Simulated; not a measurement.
# Na: varying the input, part 2 of 2

The task: vary one input for Na at random, run each variation, and where one fails, undo its changes one group at a time.

DFT PBE, scalar-relativistic, plane waves, PAW for the reference; the trials change it, as their inputs show. The steps go on from the part before.

These settings were drawn at random to show what each does; none of the numbers is a converged property of the crystal.

The input of step 2, to which the differences refer:

```yaml
crystal:
  lattice:
    - [3.1966520447, -1.8565520294, 0.0]
    - [3.1966520447, 1.8565520294, 0.0]
    - [-2.1744518352, 0.0, 9.3648511597]
  atoms:
    - { symbol: Na, position: [0.0, 0.0, 0.0] }
    - { symbol: Na, position: [0.222415, 0.222415, 0.666676] }
    - { symbol: Na, position: [0.777585, 0.777585, 0.333324] }
basis:
  ecutwfc: 420
kpoints:
  mp_grid: { grid: [4, 4, 2] }
hamiltonian:
  xc: pbe
scf:
  occupations: { method: gaussian, width: 0.1 }
output:
  forces: true
  stress: true
  eigenvalues: true
```

**7. Trial 4**

Input file input.yaml:

```yaml
crystal:
  lattice:
    - [3.3393631447, -1.9394358023, 0.0]
    - [3.3393631447, 1.9394358023, 0.0]
    - [-2.2715279038, 0.0, 9.7829348896]
  atoms:
    - { symbol: Na, position: [0.0, 0.0, 0.0] }
    - { symbol: Na, position: [0.222415, 0.222415, 0.666676] }
    - { symbol: Na, position: [0.777585, 0.777585, 0.333324] }
basis:
  ecutwfc: 420
kpoints:
  mp_grid: { grid: [2, 2, 1], shift: [0.5, 0.5, 0] }
hamiltonian:
  xc: pbesol
scf:
  occupations: { method: fixed }
  n_extra_bands: 1
  eigensolver: { kind: davidson }
  max_iter: 63
output:
  forces: true
  stress: true
  eigenvalues: true
```

Started as:

```bash
dft run input.yaml --threads 1 --pin off --max-ram 1331MiB --backend cpu --events-out ev --progress --plain --runs-dir out
```

The program printed:

```text
Error: inconsistent input (scf.occupations.method, magnetization): a σ = 0 step fill (method: fixed, or a smearing width below the step floor) cannot realise an odd electron count (27) without a locked total moment — the per-k integer fill puts the same N_el/2 bands in each spin channel; set magnetization.spin_polarized: true with magnetization.spin_locking.lock_magnetization: hard and an odd magnetization.initial_magnetization (the unpaired electron then fills one channel), or use a smearing method with a finite width, such as fermi_dirac
```

It took 0.21 s on 1 thread, shared host; peak memory 0.08 GiB.

The program refuses the input.

**8. Trial 4, with the occupations set back**

Changes to input.yaml since step 7:

```diff
@@ -16,3 +16,3 @@
 scf:
-  occupations: { method: fixed }
+  occupations: { method: gaussian, width: 0.1 }
   n_extra_bands: 1
```

Started as:

```bash
dft run input.yaml --threads 1 --pin off --max-ram 1331MiB --backend cpu --events-out ev --progress --plain --runs-dir out
```

The program printed (excerpt; [...] marks lines left out):

```text
[...]
SCF converged after 6 iterations
Free energy (F): -4427.645072 eV
[...]
E sigma→0 (E₀):  -4427.644997 eV
Entropy (-TS):   -0.000149 eV (-0.050 meV/atom)
Fermi energy:    0.950465 eV
[...]
--- Forces (eV/Å), atoms counted from 1 ---
  atom   1  Na     0.00000000     0.00000000     0.00000000
  atom   2  Na     0.00233683     0.00000000    -0.00001764
  atom   3  Na    -0.00233683    -0.00000000     0.00001764
[...]
--- Stress (GPa, compression-positive) ---
       -1.003806       0.000000      -1.896681
        0.000000       0.884977       0.000000
       -1.896681       0.000000      -2.753854
  P = ⅓ Tr σ = -0.9576 GPa (-9.576 kbar)
--- Band table (eV) ---
  k-point 0: bands = ["-51.6278", "-51.6275", "-51.6273", "-23.7188", "-23.7121", "-23.7110", "-23.7099", "-23.7072", "-23.7020", "-23.7012", "-23.7003", "-23.6990", "-0.9022", "0.1392", "1.1941"]
[...]
```

Wall time 1.7 s (1 thread of an x86-64 CPU, shared host); peak memory 0.3 GiB.

The run converges in 6 SCF iterations on 2 irreducible k-points: pressure -0.96 GPa, largest force 0.002 eV/Å, no gap on the mesh.

**9. Trial 5**

Changes to input.yaml since step 2:

```diff
@@ -10,3 +10,3 @@
 basis:
-  ecutwfc: 420
+  ecutwfc: "18 Ha"
 kpoints:
```

Started as:

```bash
dft run input.yaml --threads 1 --pin off --max-ram 1331MiB --backend cpu --events-out ev --progress --plain --runs-dir out
```

The program printed (excerpt; [...] marks lines left out):

```text
Warning: RAYON_NUM_THREADS=1 ignored (pool sized by the plan → 1); use --threads N
[...]
Pseudopotentials: kind: paw
Pseudopotential: Na, paw, valence charge 9, recommended cutoff 420 eV (normal), Na.paw
Functional definition: PBE
[...]
Crystal: 3 atoms, lattice volume = 111.156 Å³
Basis set: ecut = 489.804952427784 eV, 2765 PW (Γ), exchange–correlation on 54×54×144 points (8 copies of the dense FFT grid, shifted against one another)
Bands: 18, of which v1, the nominal top of the filled ones, is band 14 counted from 1 (13 counted from 0)
Symmetry: 4 space group operations
Space group: C2/m (ITA 12), of the structure as read, at distance tolerance 4.8e-5 Å
k-points: 14 of 32
[...]
SCF iter   1: F=—  HF=-4459.169249 eV  |F-HF|=—  |Δ(HF+E_count)|=         —  Δρ=5.23e-4  dr2=2.08e-4  ethr=1.77e-3  ⟨swp⟩=4.3  Hψ=1087  notcnv=0
[...]
SCF iter   6: F=-4459.168320 eV  HF=-4459.168320 eV  |F-HF|=8.43e-8  |Δ(HF+E_count)|=   1.31e-7  Δρ=1.08e-5  dr2=5.37e-8  ethr=3.70e-10  ⟨swp⟩=4.1  Hψ=759  notcnv=0
[...]
SCF converged after 6 iterations
Free energy (F): -4459.168320 eV
[...]
E sigma→0 (E₀):  -4459.165831 eV
Entropy (-TS):   -0.004978 eV (-1.659 meV/atom)
Fermi energy:    1.752343 eV
[...]
--- Forces (eV/Å), atoms counted from 1 ---
  atom   1  Na     0.00000000     0.00000000     0.00000000
  atom   2  Na     0.00206613    -0.00000000    -0.00009542
  atom   3  Na    -0.00206613     0.00000000     0.00009542
[...]
--- Stress (GPa, compression-positive) ---
       -0.186288      -0.000000       0.358479
       -0.000000       0.711619       0.000000
        0.358479       0.000000      -0.301463
  P = ⅓ Tr σ = 0.0746 GPa (0.746 kbar)
--- Band table (eV; the first three rows and the last of 14) ---
  k-point 0: bands = ["-51.2519", "-51.2507", "-51.2507", "-23.1803", "-23.1803", "-23.1604", "-23.1604", "-23.1591", "-23.1589", "-23.1576", "-23.1561", "-23.1559", "-1.5344", "0.2085", "0.2087", "5.2158", "5.2165", "12.1394"]
[...]
```

It took 3 s on 1 thread of an x86-64 CPU, shared host; peak memory 0.33 GiB.

The run converges in 6 SCF iterations on 14 irreducible k-points: energy 0.42 meV per atom below the reference, pressure 0.07 GPa, largest force 0.002 eV/Å, no gap on the mesh.

**10. Trial 6**

Input file input.yaml:

```yaml
crystal:
  lattice:
    - [3.0340127686, -1.7620943675, 0.0]
    - [3.0340127686, 1.7620943675, 0.0]
    - [-2.0638200656, 0.0, 8.8883862231]
  atoms:
    - { symbol: Na, position: [0.0, 0.0, 0.0] }
    - { symbol: Na, position: [0.222415, 0.222415, 0.666676] }
    - { symbol: Na, position: [0.777585, 0.777585, 0.333324] }
basis:
  ecutwfc: 420
kpoints:
  mp_grid: { kspacing: 0.82 }
hamiltonian:
  xc: pbe
  dispersion: rvv10
scf:
  occupations: { method: methfessel_paxton, width: 0.013 }
  max_iter: 100
output:
  forces: true
  stress: true
  eigenvalues: true
```

Started as:

```bash
dft run input.yaml --threads 1 --pin off --max-ram 1331MiB --backend cpu --events-out ev --progress --plain --runs-dir out
```

The program printed:

```text
Error: inconsistent input (hamiltonian.dispersion, hamiltonian.xc): `dispersion: rvv10` has no transferable b for PBE exchange — Sabatini et al. (2013) fitted b=6.3 to rPW86, and the PBE refits of Peng & Perdew (2017) are task-dependent (b=6.6 S22 / b=10.0 layered). Use `xc: {exchange: rpw86, correlation: pbe}` for the original rVV10 or `xc: r2scan` for the r²SCAN+rVV10 pairing
```

It took 0.04 s on 1 thread, shared host; peak memory 0.05 GiB.

The program refuses the input.

**11. Trial 6, with the dispersion correction set back**

Changes to input.yaml since step 10:

```diff
@@ -15,3 +15,2 @@
   xc: pbe
-  dispersion: rvv10
 scf:
```

Started as:

```bash
dft run input.yaml --threads 1 --pin off --max-ram 1331MiB --backend cpu --events-out ev --progress --plain --runs-dir out
```

The program printed (excerpt; [...] marks lines left out):

```text
[...]
SCF converged after 6 iterations
Stability not checked: this state was not tested for a lower state beside it, because cold or Methfessel-Paxton smearing, or corrected tetrahedra, fill the levels in a way that the test cannot read (fill_not_monotonic; see scf.lower_state_search)
Free energy (F): -4459.262795 eV
[...]
E sigma→0 (E₀):  -4459.262414 eV
Entropy (-TS):   -0.001523 eV (-0.508 meV/atom)
Fermi energy:    2.157300 eV
[...]
--- Forces (eV/Å), atoms counted from 1 ---
  atom   1  Na     0.00000000     0.00000000     0.00000000
  atom   2  Na     0.00199741     0.00000000    -0.00041429
  atom   3  Na    -0.00199741    -0.00000000     0.00041429
[...]
--- Stress (GPa, compression-positive) ---
        2.156157      -0.000000      -2.640742
       -0.000000       1.027329       0.000000
       -2.640742       0.000000       1.462944
  P = ⅓ Tr σ = 1.5488 GPa (15.488 kbar)
--- Band table (eV) ---
  k-point 0: bands = ["-50.4265", "-50.4241", "-50.4240", "-22.3639", "-22.3639", "-22.3284", "-22.3278", "-22.3260", "-22.3257", "-22.3248", "-22.3229", "-22.3176", "-1.1478", "0.7891", "0.7892", "6.3072", "6.3084", "13.8248"]
[...]
```

Wall time 1.2 s (1 thread of an x86-64 CPU, shared host); peak memory 0.29 GiB.

The run converges in 6 SCF iterations on 4 irreducible k-points: energy 32.6 meV per atom below the reference, pressure 1.55 GPa, largest force 0.002 eV/Å, no gap on the mesh.

**12. Summary of the trials**

The summary covers parts 1 to 2.

| trial | keys drawn | first outcome | set back | last run, energy against the reference (per atom) | its CPU time |
| --- | --- | --- | --- | --- | --- |
| 1 | the structure, the k-points, the occupations, the task, the functional, the grid and accuracy keys | converged | none | n/a | 7 s |
| 2 | the band count, the structure, the SCF limits, the k-points, the occupations, the solver | refused | the occupations | 391 meV | 1.9 s |
| 3 | the k-points | converged | none | 127 meV | 1.3 s |
| 4 | the band count, the structure, the k-points, the occupations, the solver, the functional | refused | the occupations | n/a | 1.6 s |
| 5 | the wavefunction cutoff | converged | none | -0.42 meV | 3 s |
| 6 | the structure, the dispersion correction, the k-points, the occupations | refused | the dispersion correction | -32.6 meV | 1.2 s |

Of the 6 drawn inputs in this table 3 converged at once. The first thing set back was most often the occupations. Energies (at zero smearing) are compared only where functional, U, dispersion, potentials, charge, fields and number of atoms are the reference's. The inputs are trials, many of them unsound on purpose. Their numbers show the effect of the settings and aren't properties of the material.
